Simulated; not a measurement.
# TiO2: Zr on a Ti site

Aim: put Zr on a Ti site into a supercell of TiO2 (Pbcn host), relax it, and see where its spin, its levels and any extra charge sit.

Method: DFT PBE, scalar-relativistic, plane waves, PAW.

### Step 1. The structure to begin with

It takes space group Pbcn (No. 60, orthorhombic). Conventional cell: a = 4.515 Å, b = 5.497 Å, c = 4.939 Å, α = 90.00°, β = 90.00°, γ = 90.00°. Around Ti (site symmetry 2) lie 6 O at 1.89 to 2.05 Å. Around O (site symmetry 1) lie 3 Ti at 1.89 to 2.05 Å.

Structure file:

```cif
data_structure
_symmetry_space_group_name_H-M 'P 1'
_symmetry_Int_Tables_number 1
_cell_length_a 8.6600
_cell_length_b 8.6600
_cell_length_c 8.6600
_cell_angle_alpha 117.153
_cell_angle_beta 101.196
_cell_angle_gamma 110.455
_cell_volume 490.32
loop_
_atom_site_label
_atom_site_type_symbol
_atom_site_fract_x
_atom_site_fract_y
_atom_site_fract_z
_atom_site_occupancy
Ti1 Ti 0.21050 0.12500 0.08550 1
Ti2 Ti 0.71050 0.62500 0.08550 1
Ti3 Ti 0.71050 0.12500 0.58550 1
Ti4 Ti 0.21050 0.62500 0.58550 1
Ti5 Ti 0.03950 0.12500 0.41450 1
Ti6 Ti 0.53950 0.62500 0.41450 1
Ti7 Ti 0.53950 0.12500 0.91450 1
Ti8 Ti 0.03950 0.62500 0.91450 1
Ti9 Ti 0.78950 0.37500 0.41450 1
Ti10 Ti 0.28950 0.87500 0.41450 1
Ti11 Ti 0.28950 0.37500 0.91450 1
Ti12 Ti 0.78950 0.87500 0.91450 1
Ti13 Ti 0.96050 0.37500 0.08550 1
Ti14 Ti 0.46050 0.87500 0.08550 1
Ti15 Ti 0.46050 0.37500 0.58550 1
Ti16 Ti 0.96050 0.87500 0.58550 1
O1 O 0.39400 0.34900 0.33100 1
O2 O 0.89400 0.84900 0.33100 1
O3 O 0.89400 0.34900 0.83100 1
O4 O 0.39400 0.84900 0.83100 1
O5 O 0.01800 0.06300 0.16900 1
O6 O 0.51800 0.56300 0.16900 1
O7 O 0.51800 0.06300 0.66900 1
O8 O 0.01800 0.56300 0.66900 1
O9 O 0.85600 0.18700 0.45500 1
O10 O 0.35600 0.68700 0.45500 1
O11 O 0.35600 0.18700 0.95500 1
O12 O 0.85600 0.68700 0.95500 1
O13 O 0.73200 0.40100 0.04500 1
O14 O 0.23200 0.90100 0.04500 1
O15 O 0.23200 0.40100 0.54500 1
O16 O 0.73200 0.90100 0.54500 1
O17 O 0.60600 0.15100 0.16900 1
O18 O 0.10600 0.65100 0.16900 1
O19 O 0.10600 0.15100 0.66900 1
O20 O 0.60600 0.65100 0.66900 1
O21 O 0.98200 0.43700 0.33100 1
O22 O 0.48200 0.93700 0.33100 1
O23 O 0.48200 0.43700 0.83100 1
O24 O 0.98200 0.93700 0.83100 1
O25 O 0.14400 0.31300 0.04500 1
O26 O 0.64400 0.81300 0.04500 1
O27 O 0.64400 0.31300 0.54500 1
O28 O 0.14400 0.81300 0.54500 1
O29 O 0.26800 0.09900 0.45500 1
O30 O 0.76800 0.59900 0.45500 1
O31 O 0.76800 0.09900 0.95500 1
O32 O 0.26800 0.59900 0.95500 1
```

The runs take a perfect supercell of 48 atoms; the defect goes to fractional position (0.210, 0.125, 0.086).

### Step 2. The perfect supercell

The input, input.yaml:

```yaml
crystal:
  lattice:
    - [-4.515, 5.497, 4.939]
    - [4.515, -5.497, 4.939]
    - [4.515, 5.497, -4.939]
  atoms:
    - { symbol: Ti, position: [0.2105, 0.125, 0.0855] }
    - { symbol: Ti, position: [0.7105, 0.625, 0.0855] }
    - { symbol: Ti, position: [0.7105, 0.125, 0.5855] }
    - { symbol: Ti, position: [0.2105, 0.625, 0.5855] }
    - { symbol: Ti, position: [0.0395, 0.125, 0.4145] }
    - { symbol: Ti, position: [0.5395, 0.625, 0.4145] }
    - { symbol: Ti, position: [0.5395, 0.125, 0.9145] }
    - { symbol: Ti, position: [0.0395, 0.625, 0.9145] }
    - { symbol: Ti, position: [0.7895, 0.375, 0.4145] }
    - { symbol: Ti, position: [0.2895, 0.875, 0.4145] }
    - { symbol: Ti, position: [0.2895, 0.375, 0.9145] }
    - { symbol: Ti, position: [0.7895, 0.875, 0.9145] }
    - { symbol: Ti, position: [0.9605, 0.375, 0.0855] }
    - { symbol: Ti, position: [0.4605, 0.875, 0.0855] }
    - { symbol: Ti, position: [0.4605, 0.375, 0.5855] }
    - { symbol: Ti, position: [0.9605, 0.875, 0.5855] }
    - { symbol: O, position: [0.394, 0.349, 0.331] }
    - { symbol: O, position: [0.894, 0.849, 0.331] }
    - { symbol: O, position: [0.894, 0.349, 0.831] }
    - { symbol: O, position: [0.394, 0.849, 0.831] }
    - { symbol: O, position: [0.018, 0.063, 0.169] }
    - { symbol: O, position: [0.518, 0.563, 0.169] }
    - { symbol: O, position: [0.518, 0.063, 0.669] }
    - { symbol: O, position: [0.018, 0.563, 0.669] }
    - { symbol: O, position: [0.856, 0.187, 0.455] }
    - { symbol: O, position: [0.356, 0.687, 0.455] }
    - { symbol: O, position: [0.356, 0.187, 0.955] }
    - { symbol: O, position: [0.856, 0.687, 0.955] }
    - { symbol: O, position: [0.732, 0.401, 0.045] }
    - { symbol: O, position: [0.232, 0.901, 0.045] }
    - { symbol: O, position: [0.232, 0.401, 0.545] }
    - { symbol: O, position: [0.732, 0.901, 0.545] }
    - { symbol: O, position: [0.606, 0.151, 0.169] }
    - { symbol: O, position: [0.106, 0.651, 0.169] }
    - { symbol: O, position: [0.106, 0.151, 0.669] }
    - { symbol: O, position: [0.606, 0.651, 0.669] }
    - { symbol: O, position: [0.982, 0.437, 0.331] }
    - { symbol: O, position: [0.482, 0.937, 0.331] }
    - { symbol: O, position: [0.482, 0.437, 0.831] }
    - { symbol: O, position: [0.982, 0.937, 0.831] }
    - { symbol: O, position: [0.144, 0.313, 0.045] }
    - { symbol: O, position: [0.644, 0.813, 0.045] }
    - { symbol: O, position: [0.644, 0.313, 0.545] }
    - { symbol: O, position: [0.144, 0.813, 0.545] }
    - { symbol: O, position: [0.268, 0.099, 0.455] }
    - { symbol: O, position: [0.768, 0.599, 0.455] }
    - { symbol: O, position: [0.768, 0.099, 0.955] }
    - { symbol: O, position: [0.268, 0.599, 0.955] }
basis:
  ecutwfc: 420
  fft_grid_basis: typed
kpoints:
  mp_grid: { grid: [2, 2, 2] }
hamiltonian:
  xc: pbe
  pseudopotentials: { kind: paw }
scf:
  occupations: { method: gaussian, width: 0.05 }
output:
  forces: true
  stress: false
  eigenvalues: true
  bader: false
  write_density: true
  volumetric_format: npy
```

Command:

```console
> dft run input.yaml --threads 4 --pin off --max-ram 10240MiB --backend cpu --events-out ev --progress --plain --runs-dir out
```

The program printed (excerpt; [...] marks lines left out):

```text
Warning: RAYON_NUM_THREADS=4 ignored (pool sized by the plan → 4); use --threads N
[...]
Pseudopotentials: kind: paw
Pseudopotential: Ti, paw, valence charge 12, recommended cutoff 420 eV (normal), Ti.paw
Pseudopotential: O, paw, valence charge 6, recommended cutoff 420 eV (normal), O.paw
Functional definition: PBE
[...]
Crystal: 48 atoms, lattice volume = 490.323 Å³
Basis set: ecut = 420 eV, 9621 PW (Γ), exchange–correlation on 120×120×120 points (8 copies of the dense FFT grid, shifted against one another)
Bands: 240, of which v1, the nominal top of the filled ones, is band 192 counted from 1 (191 counted from 0)
Symmetry: 32 space group operations
Space group: Pbcn (ITA 60), of the structure as read, at distance tolerance 7.9e-5 Å
[...]
SCF iter   7: F=-58217.639517 eV  HF=-58217.639517 eV  |F-HF|=2.31e-8  |Δ(HF+E_count)|=   2.63e-7  Δρ=2.68e-6  dr2=3.97e-8  ethr=2.60e-11  ⟨swp⟩=7.8  Hψ=4029  notcnv=0
[...]
SCF converged after 7 iterations
Free energy (F): -58217.639517 eV
[...]
E sigma→0 (E₀):  -58217.639517 eV
Fermi energy:    10.479556 eV
[...]
--- Forces (eV/Å), atoms counted from 1 ---
  atom   1  Ti    -0.00000000     0.09253025    -0.00000000
  atom   2  Ti     0.00000000     0.09253025    -0.00000000
  atom   3  Ti     0.00000000     0.09253025     0.00000000
  atom   4  Ti    -0.00000000     0.09253025    -0.00000000
  atom   5  Ti    -0.00000000    -0.09253025     0.00000000
  atom   6  Ti    -0.00000000    -0.09253025     0.00000000
  atom   7  Ti    -0.00000000    -0.09253025     0.00000000
  atom   8  Ti    -0.00000000    -0.09253025    -0.00000000
[...]
--- Band table (eV; the first three rows and the last of 5) ---
[...]
```

Run time: 3.3 s. Hardware: 4 threads of AMD EPYC 9R45 (Zen 5), shared host; peak memory 2.7 GiB.

### Step 3. Relaxing the defect cell

Atoms within 3.2 Å of the site are nudged at random by about 0.03 Å, and the nearest get small starting moments, so that symmetry and spin can break.

input.yaml, as its differences from that of step 2:

```diff
@@ -6,3 +6,3 @@
   atoms:
-    - { symbol: Ti, position: [0.2105, 0.125, 0.0855] }
+    - { symbol: Zr, position: [0.2073705686, 0.1269699186, 0.0870230871], spin: 0.5 }
     - { symbol: Ti, position: [0.7105, 0.625, 0.0855] }
@@ -16,4 +16,4 @@
     - { symbol: Ti, position: [0.2895, 0.875, 0.4145] }
-    - { symbol: Ti, position: [0.2895, 0.375, 0.9145] }
-    - { symbol: Ti, position: [0.7895, 0.875, 0.9145] }
+    - { symbol: Ti, position: [0.2937280857, 0.3778561255, 0.9179167281] }
+    - { symbol: Ti, position: [0.7860762507, 0.8686196316, 0.9147384901] }
     - { symbol: Ti, position: [0.9605, 0.375, 0.0855] }
@@ -22,3 +22,3 @@
     - { symbol: Ti, position: [0.9605, 0.875, 0.5855] }
-    - { symbol: O, position: [0.394, 0.349, 0.331] }
+    - { symbol: O, position: [0.3938468059, 0.3425611367, 0.3262617363], spin: 0.5 }
     - { symbol: O, position: [0.894, 0.849, 0.331] }
@@ -26,3 +26,3 @@
     - { symbol: O, position: [0.394, 0.849, 0.831] }
-    - { symbol: O, position: [0.018, 0.063, 0.169] }
+    - { symbol: O, position: [0.0100183463, 0.0559331679, 0.1613112062], spin: 0.5 }
     - { symbol: O, position: [0.518, 0.563, 0.169] }
@@ -32,6 +32,6 @@
     - { symbol: O, position: [0.356, 0.687, 0.455] }
-    - { symbol: O, position: [0.356, 0.187, 0.955] }
+    - { symbol: O, position: [0.3574417377, 0.188976535, 0.9549434136], spin: 0.5 }
     - { symbol: O, position: [0.856, 0.687, 0.955] }
     - { symbol: O, position: [0.732, 0.401, 0.045] }
-    - { symbol: O, position: [0.232, 0.901, 0.045] }
+    - { symbol: O, position: [0.2315216873, 0.8980307093, 0.045047851], spin: 0.5 }
     - { symbol: O, position: [0.232, 0.401, 0.545] }
@@ -45,4 +45,4 @@
     - { symbol: O, position: [0.482, 0.437, 0.831] }
-    - { symbol: O, position: [0.982, 0.937, 0.831] }
-    - { symbol: O, position: [0.144, 0.313, 0.045] }
+    - { symbol: O, position: [0.9870061509, 0.9349887922, 0.8323036015] }
+    - { symbol: O, position: [0.142839903, 0.3104603691, 0.0459613049] }
     - { symbol: O, position: [0.644, 0.813, 0.045] }
@@ -54,2 +54,4 @@
     - { symbol: O, position: [0.268, 0.599, 0.955] }
+magnetization:
+  spin_polarized: true
 basis:
@@ -67,5 +69,10 @@
   stress: false
-  eigenvalues: true
+  eigenvalues: false
   bader: false
-  write_density: true
+  write_density: false
   volumetric_format: npy
+  populations: true
+relax:
+  adjacent_minimum: "off"
+  max_steps: 30
+  f_tol: 0.05
```

Command:

```console
> dft run input.yaml --threads 4 --pin off --max-ram 10240MiB --backend cpu --events-out ev --progress --plain --runs-dir out
```

The program printed:

```text
settings of this run that can trade accuracy for cost: output.eigenvalues: false. Do not mix this run's numbers with those of runs without the same settings; the input reference describes each key
Warning: RAYON_NUM_THREADS=4 ignored (pool sized by the plan → 4); use --threads N
Engine: dft, x86_64-unknown-linux-gnu
[... 1 set-up line as earlier in the session ...]
Pseudopotential: Zr, paw, valence charge 12, recommended cutoff 420 eV (normal), Zr.paw
[... 3 set-up lines as earlier in the session ...]
  parameter kappa = 0.804
  parameter beta = 0.06672455060314922
  exchange = pbe_x(kappa = kappa, mu = beta*pi^2/3)
  correlation = pbe_c(beta = beta)
Crystal: 48 atoms, lattice volume = 490.323 Å³
Basis set: ecut = 420 eV, 9621 PW (Γ), exchange–correlation on 120×120×120 points (8 copies of the dense FFT grid, shifted against one another)
Bands: 242, of which v1, the nominal top of the filled ones, is band 192 counted from 1 (191 counted from 0)
Symmetry: 1 space group operations
Space group: P1 (ITA 1), of the structure as read, at distance tolerance 7.9e-5 Å
Magnetic group: BNS 1.1 (UNI 1), of the structure as read, at distance tolerance 7.9e-5 Å
k-points: 8
Non-local potential: Zr, projectors of the file, l = 0: 3, l = 1: 2, l = 2: 2, l = 3: 2
Non-local potential: Ti, projectors of the file, l = 0: 3, l = 1: 2, l = 2: 3, l = 3: 1
Non-local potential: O, projectors of the file, l = 0: 2, l = 1: 2, l = 2: 1
PAW form: soft (Blöchl's): semilocal exchange-correlation on the pseudo side does not see the compensation charge
PAW one-centre angular grid: Zr, 590 points (default); XC on 64 Gauss nodes
PAW one-centre angular grid: Ti, 590 points (default); XC on 64 Gauss nodes
PAW one-centre angular grid: O, 110 points (default); XC on 64 Gauss nodes
Initial density: superposition of atomic densities (chi_scale 0.1, normalization cell, long waves kept (reshape's long-wave potential 0.06 eV rms))
Starting moments: Σ|m| = 2.5 μB on 5 of 48 sites
Initial wavefunctions: pseudopotential atomic-orbital guess
Functional: x = pbe(κ = 0.804, μ = 0.2195149727645171), c = pbe(β = 0.06672455060314922)
SCF iter   1: F=—  HF=-59891.603520 eV  |F-HF|=—  |Δ(HF+E_count)|=         —  Δρ=3.56e-2 (↑3.42e-2 ↓3.56e-2)  dr2=2.11e1  dr2_m=5.45e-1  M=0.000 μB ∫|m|=0.882 μB  β_m=0.30  ethr=3.10e-3  ⟨swp⟩=4.9  Hψ=14448  notcnv=0  defer=9
Mixer restart at iter 1: flushing history
preconditioner: auto → Resta (q_TF=auto, 2.619 Å⁻¹)  ε∞=8.3  [insulator: Δε(μ)=1.576 eV  Ē_g=9.917 eV  σ=0.050 eV  W_gap=1.00  n_scr=154 (ndim 8)  ℏωp=26.8 eV  f_vac=0.000  D(μ)=0.00/eV (n_scr^D=0)  ε∞_Penn≈8.3]
spin=Collinear: Resta preconditioning applied to the charge; magnetization (m = ρ↑ − ρ↓) channel mixes plain (no charge-response kernel on spin).
SCF iter   2: F=—  HF=-59893.389673 eV  |F-HF|=—  |Δ(HF+E_count)|=    1.79e0  Δρ=2.46e-2 (↑2.09e-2 ↓2.46e-2)  dr2=7.95e0  dr2_m=3.35e-1  M=0.000 μB ∫|m|=0.615 μB  β_m=0.46  ethr=3.10e-3  ⟨swp⟩=3.0  Hψ=6605  notcnv=0  defer=614
SCF iter   3: F=—  HF=-59899.707606 eV  |F-HF|=—  |Δ(HF+E_count)|=    6.32e0  Δρ=1.35e-2 (↑1.10e-2 ↓1.35e-2)  dr2=2.96e0  dr2_m=8.61e-2  M=0.000 μB ∫|m|=0.262 μB  β_m=0.58  ethr=2.07e-3  ⟨swp⟩=2.2  Hψ=6088  notcnv=0  defer=614
SCF iter   4: F=—  HF=-59900.982038 eV  |F-HF|=—  |Δ(HF+E_count)|=    1.27e0  Δρ=5.54e-3 (↑5.54e-3 ↓4.94e-3)  dr2=4.31e-1  dr2_m=1.12e-3  M=0.000 μB ∫|m|=0.057 μB  β_m=0.61  ethr=7.71e-4  ⟨swp⟩=2.0  Hψ=6732  notcnv=0  defer=628
SCF iter   5: F=—  HF=-59901.128686 eV  |F-HF|=—  |Δ(HF+E_count)|=   1.47e-1  Δρ=1.84e-3 (↑1.84e-3 ↓1.75e-3)  dr2=8.02e-2  dr2_m=2.19e-4  M=0.000 μB ∫|m|=0.026 μB  β_m=0.70  ethr=1.12e-4  ⟨swp⟩=2.0  Hψ=5796  notcnv=0  defer=628
SCF iter   6: F=—  HF=-59901.176687 eV  |F-HF|=—  |Δ(HF+E_count)|=         —  Δρ=9.16e-4 (↑8.93e-4 ↓9.16e-4)  dr2=1.84e-2  dr2_m=5.07e-5  M=0.000 μB ∫|m|=0.005 μB  β_m=0.70  ethr=2.09e-5  ⟨swp⟩=2.0  Hψ=5595  notcnv=0  defer=628
[... 112 lines left out ...]
    - { symbol: O, position: [0.8994516257652658, 0.3401024723230347, 0.8255129135193058] }
    - { symbol: O, position: [0.4005580487087963, 0.8438012966438135, 0.8250439123608747] }
    - { symbol: O, position: [0.007595058099454995, 0.07257658968039911, 0.1768770949552322] }
    - { symbol: O, position: [0.5195800416748517, 0.5752323158348941, 0.17423790119218477] }
    - { symbol: O, position: [0.5177282754611756, 0.07401380483537986, 0.671390263866673] }
    - { symbol: O, position: [0.01722293154803852, 0.5729515436330085, 0.6711536490362208] }
    - { symbol: O, position: [0.8469577935745274, 0.1751733234123248, 0.44327316873767764] }
    - { symbol: O, position: [0.34780146980319104, 0.6762311940942333, 0.4438427795078289] }
    - { symbol: O, position: [0.3538027241533123, 0.17659152946927414, 0.934642761615303] }
    - { symbol: O, position: [0.848516622493833, 0.6738585345904236, 0.9438661013515485] }
    - { symbol: O, position: [0.7315593500547901, 0.4041172124138585, 0.05614555990318518] }
    - { symbol: O, position: [0.22908949910618387, 0.8841848716731524, 0.05214123875048565] }
    - { symbol: O, position: [0.2309001406144267, 0.40539553592847777, 0.5564522780803802] }
    - { symbol: O, position: [0.7349895620610463, 0.9090644000577103, 0.5589988844449878] }
    - { symbol: O, position: [0.5905824742285337, 0.15229722689551106, 0.17363327842734638] }
    - { symbol: O, position: [0.09717154114743726, 0.6526825856173504, 0.1732423406127639] }
    - { symbol: O, position: [0.09960697196951376, 0.15408309367322323, 0.6725352375278624] }
    - { symbol: O, position: [0.5995101615356535, 0.6605408300049938, 0.6786807645709705] }
    - { symbol: O, position: [0.9795760610072946, 0.42415604911602844, 0.3257768469836885] }
    - { symbol: O, position: [0.4812311422043203, 0.9224186666448755, 0.32629725170807716] }
    - { symbol: O, position: [0.48391064790554356, 0.42757026191700576, 0.8269554999508564] }
    - { symbol: O, position: [0.9760909452693788, 0.9200221354290169, 0.8228869345929719] }
    - { symbol: O, position: [0.1523698206588885, 0.3290713999304729, 0.05561621456738418] }
    - { symbol: O, position: [0.6488918976352895, 0.8215501595654044, 0.05589825546008827] }
    - { symbol: O, position: [0.6535553063615867, 0.3268112024754082, 0.5584623354546393] }
    - { symbol: O, position: [0.15121020506759764, 0.8250022249767635, 0.5549663157024978] }
    - { symbol: O, position: [0.27095641480391436, 0.09687683247984892, 0.4379379987250053] }
    - { symbol: O, position: [0.7701458083705286, 0.5964415129190369, 0.4440706535428972] }
    - { symbol: O, position: [0.7679748659778042, 0.0950808498997465, 0.9451114561176784] }
    - { symbol: O, position: [0.26767551132411144, 0.5885961747605816, 0.938492439371439] }
--- Löwdin populations: 48 sites ---
  site symbol       q [e]    m [muB]
     0     Zr     10.5796     0.0000
     1     Ti     10.6427     0.0000
     2     Ti     10.6469    -0.0000
     3     Ti     10.6449     0.0000
     4     Ti     10.6479     0.0000
     5     Ti     10.6505     0.0000
     6     Ti     10.6479     0.0000
     7     Ti     10.6505     0.0000
     8     Ti     10.6374     0.0000
     9     Ti     10.6375     0.0000
    10     Ti     10.6497     0.0000
    11     Ti     10.6497     0.0000
    12     Ti     10.6459     0.0000
    13     Ti     10.6437     0.0000
    14     Ti     10.6436     0.0000
    15     Ti     10.6459     0.0000
    16      O      6.6322    -0.0000
    17      O      6.6411     0.0000
    18      O      6.6375     0.0000
    19      O      6.6440    -0.0000
    20      O      6.6364    -0.0000
    21      O      6.6449    -0.0000
    22      O      6.6363    -0.0000
    23      O      6.6411    -0.0000
    24      O      6.6365    -0.0000
    25      O      6.6413    -0.0000
    26      O      6.6363    -0.0000
    27      O      6.6449    -0.0000
    28      O      6.6410    -0.0000
    29      O      6.6322    -0.0000
    30      O      6.6440    -0.0000
    31      O      6.6377     0.0000
    32      O      6.6619     0.0000
    33      O      6.6337    -0.0000
    34      O      6.6433    -0.0000
    35      O      6.6288    -0.0000
    36      O      6.6386    -0.0000
    37      O      6.6417     0.0000
    38      O      6.6364    -0.0000
    39      O      6.6362    -0.0000
    40      O      6.6364    -0.0000
    41      O      6.6363    -0.0000
    42      O      6.6415     0.0000
    43      O      6.6387    -0.0000
    44      O      6.6621     0.0000
    45      O      6.6336    -0.0000
    46      O      6.6432    -0.0000
    47      O      6.6289    -0.0000
  spilling = 0.003300 (of n_electrons = 384.000000)
settings of this run that can trade accuracy for cost: output.eigenvalues: false. Do not mix this run's numbers with those of runs without the same settings; the input reference describes each key
```

Run time: 69 s. Hardware: 4 threads of AMD EPYC 9R45 (Zen 5), shared host; peak memory 3.4 GiB.

```csv
step,energy from step 1 (eV),largest force component (eV/Å)
1,0.000,3.191
2,-1.822,0.565
3,-1.999,0.735
4,-2.022,0.244
5,-2.033,0.027
6,-2.033,0.027
```

(Continued in part 2 of 4.)
